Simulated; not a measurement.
# C₃H₉FGeO: single points with varied inputs

How do the results and run time of C₃H₉FGeO respond when the settings are drawn wide?

The runs use an electronic-structure code, Gaussian basis; the settings change from run to run.

### 1 The molecule

The structure was relaxed beforehand with PBE0-D4 in a triple-zeta def2 set.

SMILES `CC(C)[O][GeH2][F]`, 15 atoms, charge 0, spin multiplicity 1.

Atoms are counted from 1 here; the program's logs count them from 0.

Bond lengths: C1–C2 1.516 Å, C1–H7 1.093 Å, C1–H8 1.093 Å, C1–H9 1.092 Å, C2–C3 1.513 Å, C2–O4 1.427 Å, C2–H10 1.102 Å, C3–H11 1.093 Å, C3–H12 1.092 Å, C3–H13 1.091 Å, O4–Ge5 1.754 Å, Ge5–F6 1.743 Å, Ge5–H14 1.527 Å, Ge5–H15 1.536 Å. Angles: C2–C1–H7 110.6°, C2–C1–H8 109.9°, C2–C1–H9 111.1°, H7–C1–H8 108.5°, H7–C1–H9 108.5°, H8–C1–H9 108.2°, C1–C2–C3 112.5°, C1–C2–O4 110.1°, C1–C2–H10 108.8°, C3–C2–O4 107.4°, C3–C2–H10 108.6°, O4–C2–H10 109.3°, C2–C3–H11 109.9°, C2–C3–H12 110.7°, C2–C3–H13 110.7°, H11–C3–H12 108.5°, H11–C3–H13 108.3°, H12–C3–H13 108.6° and more.

### 2 revPBE0/aug-pcseg-2

This run has charge +1, multiplicity 2, atoms shaken by 0.08 Å, high accuracy.

File in.yaml:

```yaml
crystal:
  periodic: [false, false, false]
  atoms:
    - {symbol: C, position_ang: [-0.154507, -0.507149, 1.463082]}
    - {symbol: C, position_ang: [0.451495, -0.039724, 0.110961]}
    - {symbol: C, position_ang: [1.354172, -1.281707, -0.412338]}
    - {symbol: O, position_ang: [-0.774464, 0.022955, -0.834899]}
    - {symbol: Ge, position_ang: [-1.050060, 1.741227, -1.128394]}
    - {symbol: F, position_ang: [-2.310102, 2.072461, 0.369657]}
    - {symbol: H, position_ang: [0.586601, -0.766929, 2.143136]}
    - {symbol: H, position_ang: [-0.950569, -1.524407, 1.311882]}
    - {symbol: H, position_ang: [-0.815364, 0.158183, 1.780909]}
    - {symbol: H, position_ang: [1.084966, 0.786714, 0.118323]}
    - {symbol: H, position_ang: [0.550498, -2.394175, -0.635743]}
    - {symbol: H, position_ang: [2.166099, -1.654072, 0.219928]}
    - {symbol: H, position_ang: [1.742315, -1.017430, -1.346468]}
    - {symbol: H, position_ang: [-2.282628, 1.641396, -2.289511]}
    - {symbol: H, position_ang: [-0.027851, 2.721177, -1.077333]}
basis:
  gaussian: {orbitals: aug-pcseg-2}
total_charge: 1
magnetization: {spin_polarized: true, initial_magnetization: 1}
hamiltonian: {xc: {name: revPBE0}}
accuracy: high
output: {forces: true}
```

Run with:

```sh
dft run in.yaml --threads 2 --pin off --events-out ev --progress --plain --max-ram 20480MiB --backend cuda --devices 0, --max-vram 18GiB
```

The log of the run, cut to the lines that bear on the results:

```text
Functional definition: revPBE0
  name "revPBE0"
  cite "Zhang & Yang, Phys. Rev. Lett. 80, 890 (1998) doi:10.1103/PhysRevLett.80.890"
  cite "Adamo & Barone, J. Chem. Phys. 110, 6158 (1999) doi:10.1063/1.478522"
  cite "Perdew, Burke & Ernzerhof, Phys. Rev. Lett. 77, 3865 (1996) doi:10.1103/PhysRevLett.77.3865"
[...]
7385 factors; integrals over basis functions are off by at most 4.5e-9 eV
[...]
mean field -64524.49470253 eV, -2371.2314440447 hartree, gradient 6.1e-8 eV, S^2 0.759177; 6 other end points of the search recorded, 0 dependent functions left out
[...]
reference -64524.49471094 eV, -2371.2314443535 hartree; 38, 37 occupied and 458, 459 virtual orbitals, 7385 factors
Total energy: -64524.49471094 eV, -2371.2314443535 hartree
Atom 0 at    -0.154507    -0.507149     1.463082 Å, force    -1.416264    -5.009460    -3.317718 eV/Å
Atom 1 at     0.451495    -0.039724     0.110961 Å, force    -1.817520    -4.879410    -1.058956 eV/Å
Atom 2 at     1.354172    -1.281707    -0.412338 Å, force    -3.795149    -3.561346     0.225996 eV/Å
Atom 3 at    -0.774464     0.022955    -0.834899 Å, force     3.902829    -0.962989     2.975379 eV/Å
Atom 4 at    -1.050060     1.741227    -1.128394 Å, force    -7.833736     1.199926    -0.468489 eV/Å
Atom 5 at    -2.310102     2.072461     0.369657 Å, force     2.618978    -0.760309    -2.282495 eV/Å
Atom 6 at     0.586601    -0.766929     2.143136 Å, force     1.521594    -0.541023     1.065450 eV/Å
Atom 7 at    -0.950569    -1.524407     1.311882 Å, force     2.613058     2.723491     0.297101 eV/Å
Atom 8 at    -0.815364     0.158183     1.780909 Å, force    -2.767560     3.399619     1.538547 eV/Å
Atom 9 at     1.084966     0.786714     0.118323 Å, force     0.476044     2.054287    -0.079007 eV/Å
Atom 10 at     0.550498    -2.394175    -0.635743 Å, force     2.543806     3.719894     0.742306 eV/Å
Atom 11 at     2.166099    -1.654072     0.219928 Å, force    -0.458989     0.589221     0.517565 eV/Å
Atom 12 at     1.742315    -1.017430    -1.346468 Å, force     0.499542     0.473532    -1.632868 eV/Å
Atom 13 at    -2.282628     1.641396    -2.289511 Å, force     1.913171     0.259482     1.204542 eV/Å
Atom 14 at    -0.027851     2.721177    -1.077333 Å, force     2.000197     1.295086     0.272647 eV/Å
Dipole moment:     1.123142    -0.558381    -0.087254 e Å
```

Wall time 32 s (1 × H100 (card shared with other runs) with 2 threads, shared host); peak host memory 1.9 GiB.

Largest force 7.939 eV/Å, ⟨S²⟩ 0.759.

### 3 r2SCANh/def2-SVP

Options: D4 dispersion.

File in.yaml:

```yaml
crystal:
  periodic: [false, false, false]
  atoms:
    - {symbol: C, position_ang: [-0.167377, -0.531962, 1.448328]}
    - {symbol: C, position_ang: [0.448677, -0.212070, 0.101061]}
    - {symbol: C, position_ang: [1.287502, -1.350249, -0.436630]}
    - {symbol: O, position_ang: [-0.575839, 0.052279, -0.857087]}
    - {symbol: Ge, position_ang: [-1.212197, 1.673114, -1.066516]}
    - {symbol: F, position_ang: [-2.166813, 2.078003, 0.334126]}
    - {symbol: H, position_ang: [0.610717, -0.741482, 2.186428]}
    - {symbol: H, position_ang: [-0.811153, -1.410900, 1.363715]}
    - {symbol: H, position_ang: [-0.773000, 0.301027, 1.810388]}
    - {symbol: H, position_ang: [1.089505, 0.678122, 0.205258]}
    - {symbol: H, position_ang: [0.666929, -2.239986, -0.568430]}
    - {symbol: H, position_ang: [2.097742, -1.591953, 0.255003]}
    - {symbol: H, position_ang: [1.721120, -1.087902, -1.403201]}
    - {symbol: H, position_ang: [-2.162422, 1.627325, -2.260796]}
    - {symbol: H, position_ang: [-0.075191, 2.705634, -1.082445]}
basis:
  gaussian: {orbitals: def2-SVP}
hamiltonian: {xc: {name: r2SCANh}, dispersion: d4}
```

Run with:

```sh
dft run in.yaml --threads 2 --pin off --events-out ev --progress --plain --max-ram 20480MiB --backend cpu
```

The log of the run, cut to the lines that bear on the results:

```text
Functional definition: r2SCANh
  name "r2SCANh"
  cite "Bursch, Neugebauer, Ehlert & Grimme, J. Chem. Phys. 156, 134105 (2022) doi:10.1063/5.0086040"
  cite "Furness, Kaplan, Ning, Perdew & Sun, J. Phys. Chem. Lett. 11, 8208 (2020) doi:10.1021/acs.jpclett.0c02405"
  cite "Furness, Kaplan, Ning, Perdew & Sun, J. Phys. Chem. Lett. 11, 9248 (2020) doi:10.1021/acs.jpclett.0c03077"
  parent r2scan
[...]
1648 factors; their error is unknown
[...]
mean field -64523.36936865 eV, -2371.1900887874 hartree, gradient 2.6e-5 eV, S^2 0.000000; 0 other end points of the search recorded, 0 dependent functions left out
reference -64523.36937959 eV, -2371.1900891895 hartree; 38, 38 occupied and 109, 109 virtual orbitals, 1648 factors
Total energy: -64523.45503896 eV, -2371.1932371131 hartree
```

It took 8.5 s on 2 threads, shared host.

### 4 SVWN5/STO-3G

Options: atoms shaken by 0.03 Å.

File in.yaml:

```yaml
crystal:
  periodic: [false, false, false]
  atoms:
    - {symbol: C, position_ang: [-0.145719, -0.509020, 1.447607]}
    - {symbol: C, position_ang: [0.435898, -0.174283, 0.118722]}
    - {symbol: C, position_ang: [1.322642, -1.321927, -0.414890]}
    - {symbol: O, position_ang: [-0.574844, 0.075738, -0.830101]}
    - {symbol: Ge, position_ang: [-1.186257, 1.656551, -1.090760]}
    - {symbol: F, position_ang: [-2.151522, 2.057808, 0.341029]}
    - {symbol: H, position_ang: [0.633706, -0.771496, 2.208939]}
    - {symbol: H, position_ang: [-0.811947, -1.406707, 1.366152]}
    - {symbol: H, position_ang: [-0.777694, 0.318484, 1.822175]}
    - {symbol: H, position_ang: [1.068048, 0.654127, 0.238983]}
    - {symbol: H, position_ang: [0.703688, -2.213767, -0.531757]}
    - {symbol: H, position_ang: [2.071135, -1.581584, 0.310477]}
    - {symbol: H, position_ang: [1.741561, -1.086132, -1.446016]}
    - {symbol: H, position_ang: [-2.155312, 1.612866, -2.223883]}
    - {symbol: H, position_ang: [-0.111534, 2.697123, -1.088803]}
basis:
  gaussian: {orbitals: STO-3G}
hamiltonian: {xc: {name: SVWN5}}
```

Launched as before.

The log of the run:

```text
Functional definition: SVWN5
  name "SVWN5"
  cite "Dirac, Proc. Camb. Phil. Soc. 26, 376 (1930) doi:10.1017/S0305004100016108"
  cite "Slater, Phys. Rev. 81, 385 (1951) doi:10.1103/PhysRev.81.385"
  cite "Vosko, Wilk & Nusair, Can. J. Phys. 58, 1200 (1980) doi:10.1139/p80-159"
  exchange = slater_x
  correlation = vwn5_c
677 factors; integrals over basis functions are off by at most 4.1e-5 eV
mean field evaluation 1: about -63589.6489 eV, gradient 1.4e2 eV
mean field evaluation 2: about -63585.1842 eV, gradient 1.1e2 eV
mean field evaluation 4: about -63624.3321 eV, gradient 2.8e1 eV
mean field evaluation 8: about -63627.0849 eV, gradient 2.6e-1 eV
mean field evaluation 16: about -63626.9409 eV, gradient 4.3e-5 eV
mean field -63626.94093621 eV, -2338.2469515162 hartree, gradient 4.3e-5 eV, S^2 0.000000; 0 other end points of the search recorded, 0 dependent functions left out
reference -63626.94096121 eV, -2338.2469524348 hartree; 38, 38 occupied and 14, 14 virtual orbitals, 677 factors
Total energy: -63626.94096121 eV, -2338.2469524348 hartree
```

Run time: 0.96 s. Hardware: 2 threads, shared host.

### 5 r2SCAN50/def2-TZVPD

This run has charge -1, multiplicity 2, D3(BJ) dispersion, relativity set to none.

File in.yaml:

```yaml
crystal:
  periodic: [false, false, false]
  atoms:
    - {symbol: C, position_ang: [-0.167377, -0.531962, 1.448328]}
    - {symbol: C, position_ang: [0.448677, -0.212070, 0.101061]}
    - {symbol: C, position_ang: [1.287502, -1.350249, -0.436630]}
    - {symbol: O, position_ang: [-0.575839, 0.052279, -0.857087]}
    - {symbol: Ge, position_ang: [-1.212197, 1.673114, -1.066516]}
    - {symbol: F, position_ang: [-2.166813, 2.078003, 0.334126]}
    - {symbol: H, position_ang: [0.610717, -0.741482, 2.186428]}
    - {symbol: H, position_ang: [-0.811153, -1.410900, 1.363715]}
    - {symbol: H, position_ang: [-0.773000, 0.301027, 1.810388]}
    - {symbol: H, position_ang: [1.089505, 0.678122, 0.205258]}
    - {symbol: H, position_ang: [0.666929, -2.239986, -0.568430]}
    - {symbol: H, position_ang: [2.097742, -1.591953, 0.255003]}
    - {symbol: H, position_ang: [1.721120, -1.087902, -1.403201]}
    - {symbol: H, position_ang: [-2.162422, 1.627325, -2.260796]}
    - {symbol: H, position_ang: [-0.075191, 2.705634, -1.082445]}
basis:
  gaussian: {orbitals: def2-TZVPD}
total_charge: -1
magnetization: {spin_polarized: true, initial_magnetization: 1}
hamiltonian: {xc: {name: r2SCAN50}, dispersion: d3bj, pseudopotentials: {relativity: none}}
```

The command is unchanged.

The log of the run, cut to the lines that bear on the results:

```text
Warning: the engine holds no damping parameters fitted to this dispersion correction and functional, so the run takes those fitted to r2scan50 beside the three-body term, which d3bj leaves out (hamiltonian.dispersion, under Limitations)
Functional definition: r2SCAN50
  name "r2SCAN50"
  cite "Bursch, Neugebauer, Ehlert & Grimme, J. Chem. Phys. 156, 134105 (2022) doi:10.1063/5.0086040"
  cite "Furness, Kaplan, Ning, Perdew & Sun, J. Phys. Chem. Lett. 11, 8208 (2020) doi:10.1021/acs.jpclett.0c02405"
  cite "Furness, Kaplan, Ning, Perdew & Sun, J. Phys. Chem. Lett. 11, 9248 (2020) doi:10.1021/acs.jpclett.0c03077"
  parent r2scan
[...]
2032 factors; their error is unknown
[...]
mean field -64536.56607091 eV, -2371.6750586504 hartree, gradient 9.0e-6 eV, S^2 0.750856; 6 other end points of the search recorded, 0 dependent functions left out
reference -64536.56608603 eV, -2371.6750592059 hartree; 39, 38 occupied and 287, 288 virtual orbitals, 2032 factors
Total energy: -64536.68115470 eV, -2371.6792879015 hartree
```

It took 4.1 min on 2 threads, shared host; peak memory 2.6 GiB.

⟨S²⟩ 0.751.

### 6 RPBE/cc-pVDZ

This run has D3(BJ) dispersion, high accuracy.

Changes to in.yaml since step 5:

```diff
@@ -19,5 +19,5 @@
 basis:
-  gaussian: {orbitals: def2-TZVPD}
-total_charge: -1
-magnetization: {spin_polarized: true, initial_magnetization: 1}
-hamiltonian: {xc: {name: r2SCAN50}, dispersion: d3bj, pseudopotentials: {relativity: none}}
+  gaussian: {orbitals: cc-pVDZ}
+hamiltonian: {xc: {name: RPBE}, dispersion: d3bj}
+accuracy: high
+output: {forces: true}
```

The command is unchanged.

The log of the run, cut to the lines that bear on the results:

```text
Functional definition: RPBE
  name "RPBE"
  cite "Hammer, Hansen & Nørskov, Phys. Rev. B 59, 7413 (1999) doi:10.1103/PhysRevB.59.7413"
  cite "Perdew, Burke & Ernzerhof, Phys. Rev. Lett. 77, 3865 (1996) doi:10.1103/PhysRevLett.77.3865"
[...]
3440 factors; integrals over basis functions are off by at most 4.8e-9 eV
[...]
mean field -64537.56198997 eV, -2371.7116580009 hartree, gradient 6.9e-8 eV, S^2 0.000000; 0 other end points of the search recorded, 0 dependent functions left out
[...]
reference -64537.56199431 eV, -2371.7116581603 hartree; 38, 38 occupied and 104, 104 virtual orbitals, 3440 factors
Total energy: -64539.06446333 eV, -2371.7668728783 hartree
Atom 0 at    -0.167377    -0.531962     1.448328 Å, force     0.026213     0.050536    -0.040780 eV/Å
Atom 1 at     0.448677    -0.212070     0.101061 Å, force     0.170580     0.038045     0.207649 eV/Å
[...]
Atom 5 at    -2.166813     2.078003     0.334126 Å, force    -0.767387     0.323690     1.135227 eV/Å
Atom 6 at     0.610717    -0.741482     2.186428 Å, force     0.382922    -0.113690     0.360456 eV/Å
Atom 7 at    -0.811153    -1.410900     1.363715 Å, force    -0.317349    -0.427619    -0.047857 eV/Å
Atom 8 at    -0.773000     0.301027     1.810388 Å, force    -0.298097     0.405263     0.132334 eV/Å
Atom 9 at     1.089505     0.678122     0.205258 Å, force     0.290235     0.423233     0.057422 eV/Å
Atom 10 at     0.666929    -2.239986    -0.568430 Å, force    -0.304865    -0.434060    -0.065941 eV/Å
Atom 11 at     2.097742    -1.591953     0.255003 Å, force     0.385885    -0.116412     0.339490 eV/Å
Atom 12 at     1.721120    -1.087902    -1.403201 Å, force     0.205242     0.132438    -0.477793 eV/Å
Atom 13 at    -2.162422     1.627325    -2.260796 Å, force    -0.186939    -0.059949    -0.282909 eV/Å
Atom 14 at    -0.075191     2.705634    -1.082445 Å, force     0.269254     0.220660    -0.030353 eV/Å
Dipole moment:     0.313869     0.010249    -0.155108 e Å
```

Wall time 30 s (2 threads, shared host).

Largest force 1.408 eV/Å, dipole 1.68 D.

[end of part 1 of 2]

Hardware for the timed runs behind this: 2 threads (processor not recorded), plus one NVIDIA H100 GPU for one of the runs. Some GPUs were shared, and the program was a development build.
